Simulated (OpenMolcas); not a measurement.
# A workflow on RbNa (SMILES [Na][Rb])

Aim: a single-point energy (singlet RbNa, HF/ANO-RCC-VTZP), then a single-point energy (singlet RbNa, CASSCF(8,8)/ANO-RCC-VTZP), then the energy (singlet RbNa, CASPT2(8,8)/ANO-RCC-VTZP), then the energy (doublet RbNa+, CASPT2(7,8)/ANO-RCC-VTZP) of NaRb. 

The results are computed with OpenMolcas 26.06.

**Experimental background.**

For ²³Na⁸⁷Rb in its X ¹Σ⁺ ground state, two-photon Raman (STIRAP) spectroscopy of ultracold molecules at 335.2 G gives binding energies of 149.20997 ± 0.00009 THz for v = 0, J = 0 and 146.03718 ± 0.00009 THz for v = 1, J = 0 [1]. Both are measured from separated Na and Rb atoms, each in F = 1, M_F = 1 at that field, and the wavelength meter sets the uncertainty [1]. Their difference puts the first vibrational interval at 3.17279 THz.

Microwave and Raman spectra of the same species give a v = 0 rotational constant of 2.0896628 ± 0.0000004 GHz [1]. The hyperfine fit yields nuclear quadrupole couplings (eqQ) of −3.048 ± 0.013 MHz for ⁸⁷Rb and −0.139 ± 0.040 MHz for ²³Na, and a scalar nuclear spin–spin coupling c₄ of 6.56 ± 0.23 kHz, with the very small constants c_Na, c_Rb and c₃ held at literature values [1]. A static calculation at the potential minimum should give a well depth larger than the v = 0 binding energy by the zero-point energy, roughly 1.6 THz, and a rotational constant slightly above the v = 0 value.

Sources

[1] "High-resolution Internal State Control of Ultracold $^{23}$Na$^{87}$Rb Molecules" (2018, arXiv:1801.00108)

This is context; the session makes no direct comparison.

## 1. The structure to begin with

RbNa: 2 atoms, total charge 0, spin state singlet. SMILES: `[Na][Rb]`. The coordinates come from a PBE0-D4/def2-TZVP relaxation.

Bond lengths: Na1–Rb2 3.700 Å.

## 2. A single-point energy at HF/ANO-RCC-VTZP (DKH2, RICD fitting) (run 1)

Input file step1.inp:

```
&GATEWAY
  Coord
  2
  bohr
  Na     0.00000000     0.00000000    -0.39877001
  Rb     0.00000000     0.00000000     6.59344342
  Basis=ANO-RCC-VTZP
  Group=NoSym
  RICD

&SEWARD

&SCF
  PrOrbitals=1 1
```

Launch:

```sh
export MOLCAS_MEM=1860
pymolcas step1.inp > step1.log
```

The log of the run:

```text
--- Start Module: gateway ---
[...]
--- Stop Module: gateway /rc=_RC_ALL_IS_WELL_ ---
[...]
--- Start Module: seward ---
[...]
      Basis functions           81
--- Stop Module: seward /rc=_RC_ALL_IS_WELL_ ---
[...]
--- Start Module: scf ---
[...]
       Convergence after   9 Iterations
[...]
::    Total SCF energy                              -3140.9452408598
[...]
      Total spin, S                                     0.0000000000
[...]
      Total electronic charge=   48.000000
      Total            charge=   -0.000000
[...]
      Dipole Moment (debye):
      Origin of the operator (angstrom)=    0.0000    0.0000    2.7007
                   X= -1.2072E-11               Y= -6.8863E-11               Z=  4.3965E+00           Total=  4.3965E+00
      Quadrupole Moment (debye*angstrom):
[...]
--- Stop Module: scf /rc=_RC_ALL_IS_WELL_ ---
[...]
```

Wall time 9.3 s (1 thread of Arm Neoverse V2, shared host); peak memory 0.29 GiB.

## 3. The energy at CASSCF(8,8)/ANO-RCC-VTZP (DKH2, RICD fitting) (run 2)

Input file step2.input:

```
* NaRb CASSCF

&gateway
  coord
  2
  bohr
  Na     0.00000000     0.00000000    -0.39877001
  Rb     0.00000000     0.00000000     6.59344342
  basis
  ANO-RCC-VTZP
  group
  NoSym
  ricd

&seward

&rasscf
  fileorb
  $CurrDir/step1.ScfOrb
  spin
  1
  nactel
  8 0 0
  inactive
  20
  ras2
  8
  orblisting
  Nothing
  orbappear
  Compact
```

Launch:

```sh
export MOLCAS_MEM=1860
pymolcas step2.input > step2.log
```

The log of the run:

```text
--- Start Module: gateway ---
[...]
--- Stop Module: gateway /rc=_RC_ALL_IS_WELL_ ---
[...]
--- Start Module: seward ---
[...]
      Basis functions           81
--- Stop Module: seward /rc=_RC_ALL_IS_WELL_ ---
[...]
--- Start Module: rasscf ---
[...]
      Number of active orbitals                  8
[...]
      Spin quantum number                      0.0
[...]
      Active orbitals                            8
[...]
      Number of CSFs                          1764
[...]
      Number of root(s) required                 1
[...]
      Convergence after 23 iterations
[...]
      printout of CI-coefficients larger than  0.05 for root  1
      energy=   -3140.968974
      conf/sym  11111111     Coeff  Weight
             1  22220000  -0.95330 0.90878
            18  22202000   0.18174 0.03303
            20  22200200   0.15360 0.02359
            23  22200020   0.15360 0.02359
            27  22200002   0.10259 0.01052
      Natural orbitals and occupation numbers for root  1
      sym 1:   1.999863   1.999863   1.999713   1.818109   0.066461   0.047324   0.047324   0.021342
      ************************************************************************************************************************
      *                                                    Final results                                                     *
[...]
::    RASSCF root number  1 Total energy:  -3140.96897392
[...]
      Total electronic charge=   48.000000
      Total            charge=   -0.000000
[...]
      Dipole Moment (debye):
      Origin of the operator (angstrom)=    0.0000    0.0000    2.7007
                   X= -8.0621E-12               Y= -5.6798E-11               Z=  4.7460E+00           Total=  4.7460E+00
      Quadrupole Moment (debye*angstrom):
[...]
--- Stop Module: rasscf /rc=_RC_ALL_IS_WELL_ ---
[...]
```

Wall time 14 s (1 thread of Arm Neoverse V2, shared host); peak memory 0.29 GiB.

## 4. The energy at CASPT2(8,8)/ANO-RCC-VTZP (DKH2, RICD fitting, ipea shift 0.25 Eh, pt2 variant SS) (run 3)

Input file step3.input:

```
&gateway
 coord
 2
 bohr
 Na     0.00000000     0.00000000    -0.39877001
 Rb     0.00000000     0.00000000     6.59344342
 basis
 ANO-RCC-VTZP
 group
 NoSym
 ricd

&seward

&rasscf
 fileorb
 $CurrDir/step2.RasOrb
 spin
 1
 nactel
 8 0 0
 inactive
 20
 ras2
 8
 orblisting
 Nothing
 orbappear
 Compact

&caspt2
 imaginary
 0.2
```

Launch:

```sh
export MOLCAS_MEM=1860
pymolcas step3.input > step3.log
```

The log of the run:

```text
--- Start Module: gateway ---
[...]
--- Stop Module: gateway /rc=_RC_ALL_IS_WELL_ ---
[...]
      Basis functions           81
[...]
--- Start Module: rasscf ---
[...]
      Number of active orbitals                  8
[...]
      Spin quantum number                      0.0
[...]
      Active orbitals                            8
[...]
      Number of CSFs                          1764
[...]
      Number of root(s) required                 1
[...]
      Convergence after  6 iterations
[...]
      printout of CI-coefficients larger than  0.05 for root  1
      energy=   -3140.968974
      conf/sym  11111111     Coeff  Weight
             1  22220000  -0.95331 0.90879
            18  22202000   0.18173 0.03303
            20  22200200   0.15360 0.02359
            23  22200020   0.15360 0.02359
            27  22200002   0.10257 0.01052
      Natural orbitals and occupation numbers for root  1
      sym 1:   1.999864   1.999864   1.999713   1.818125   0.066454   0.047322   0.047322   0.021335
      ************************************************************************************************************************
      *                                                    Final results                                                     *
[...]
::    RASSCF root number  1 Total energy:  -3140.96897392
[...]
      Total electronic charge=   48.000000
      Total            charge=   -0.000000
[...]
      Dipole Moment (debye):
      Origin of the operator (angstrom)=    0.0000    0.0000    2.7007
                   X= -1.3025E-11               Y= -5.8564E-11               Z=  4.7486E+00           Total=  4.7486E+00
      Quadrupole Moment (debye*angstrom):
[...]
--- Stop Module: rasscf /rc=_RC_ALL_IS_WELL_ ---
[...]
--- Start Module: caspt2 ---
[...]
      E2 (Variational):          -0.2917568470
      Total energy:           -3141.2607307655
[...]
      Reference weight:           0.94006
[...]
::    CASPT2 Root  1     Total energy:  -3141.26073077
[...]
--- Stop Module: caspt2 /rc=_RC_ALL_IS_WELL_ ---
[...]
```

Run time: 12 s. Hardware: 1 thread of Arm Neoverse V2, shared host; peak memory 0.29 GiB.

## 5. The doublet cation: a single-point energy at CASPT2(7,8)/ANO-RCC-VTZP (DKH2, RICD fitting, ipea shift 0.25 Eh, pt2 variant SS) (run 4)

Input file step4.input:

```
* NaRb CASPT2
>>> EXPORT MOLCAS_PRINT=2

&gateway
 coord
 2
 angstrom
 Na       0.000000       0.000000      -0.211020
 Rb       0.000000       0.000000       3.489100
 basis
 ANO-RCC-VTZP
 group
 NoSym
 ricd

&seward

&rasscf
 fileorb
 $CurrDir/step2.RasOrb
 spin
 2
 nactel
 7 0 0
 inactive
 20
 ras2
 8
 orblisting
 Nothing
 orbappear
 Compact

&caspt2
 imaginary
 0.2
```

Launch:

```sh
export MOLCAS_MEM=1860
pymolcas step4.input > step4.log
```

The log of the run:

```text
--- Start Module: gateway ---
[...]
--- Stop Module: gateway /rc=_RC_ALL_IS_WELL_ ---
[...]
      Basis functions           81
[...]
--- Start Module: rasscf ---
[...]
      Number of active orbitals                  8
[...]
      Spin quantum number                      0.5
[...]
      Active orbitals                            8
[...]
      Number of CSFs                          2352
[...]
      Number of root(s) required                 1
[...]
      Convergence after 49 iterations
[...]
      printout of CI-coefficients larger than  0.05 for root  1
      energy=   -3140.888885
      conf/sym  11111111     Coeff  Weight
             1  222u0000   0.98550 0.97122
      Natural orbitals and occupation numbers for root  1
      sym 1:   1.982864   1.982865   1.976240   0.999957   0.015048   0.014637   0.014637   0.013753
      ************************************************************************************************************************
      *                                                    Final results                                                     *
[...]
::    RASSCF root number  1 Total energy:  -3140.88888451
[...]
      Total electronic charge=   47.000000
      Total            charge=    1.000000
[...]
      Dipole Moment (debye):
      Origin of the operator (angstrom)=    0.0000    0.0000    2.7007
                   X= -8.7973E-09               Y=  1.3888E-07               Z= -1.4732E+00           Total=  1.4732E+00
      Center of Charge (angstrom)
[...]
--- Stop Module: rasscf /rc=_RC_ALL_IS_WELL_ ---
[...]
--- Start Module: caspt2 ---
[...]
      E2 (Variational):          -0.2158308896
      Total energy:           -3141.1047153972
[...]
      Reference weight:           0.96516
[...]
::    CASPT2 Root  1     Total energy:  -3141.10471540
[...]
--- Stop Module: caspt2 /rc=_RC_ALL_IS_WELL_ ---
[...]
```

Run time: 22 s. Hardware: 1 thread of Arm Neoverse V2, shared host; peak memory 0.29 GiB.

## 6. All runs side by side

```tsv
run	level	active rule	inactive	partner	energy (Eh)	dipole moment (D) of the reference	wall time
1	HF/ANO-RCC-VTZP (DKH2, RICD fitting)	–	–	base	-3140.945241	4.40	9.3 s
2	CASSCF(8,8)/ANO-RCC-VTZP (DKH2, RICD fitting)	frontier window	20	base	-3140.968974	4.75	14 s
3	CASPT2(8,8)/ANO-RCC-VTZP (DKH2, RICD fitting, ipea shift 0.25 Eh, pt2 variant SS)	frontier window	20	base	-3141.260731	4.75	12 s
4	CASPT2(7,8)/ANO-RCC-VTZP (DKH2, RICD fitting, ipea shift 0.25 Eh, pt2 variant SS)	frontier window	20	cation	–	–	22 s
```

## 7. What came out

| quantity | value |
| --- | --- |
| run 3, CASPT2(8,8)/ANO-RCC-VTZP: total energy | -3141.26073 Eh |
| run 3, CASPT2(8,8)/ANO-RCC-VTZP: dipole moment (CASSCF density) | 4.75 D |

What this shows: Below the HF energy at the same shape and in the same basis (ANO-RCC-VTZP): CASSCF(8,8) -23.7 mEh; CASPT2(8,8) -315.5 mEh. Active-space methods hold only the correlation inside their space unless a perturbation or CI step follows. All runs together took 57 s, the longest 22 s. 1 of the 4 runs ended normally but are set aside, since settings or state are in doubt.
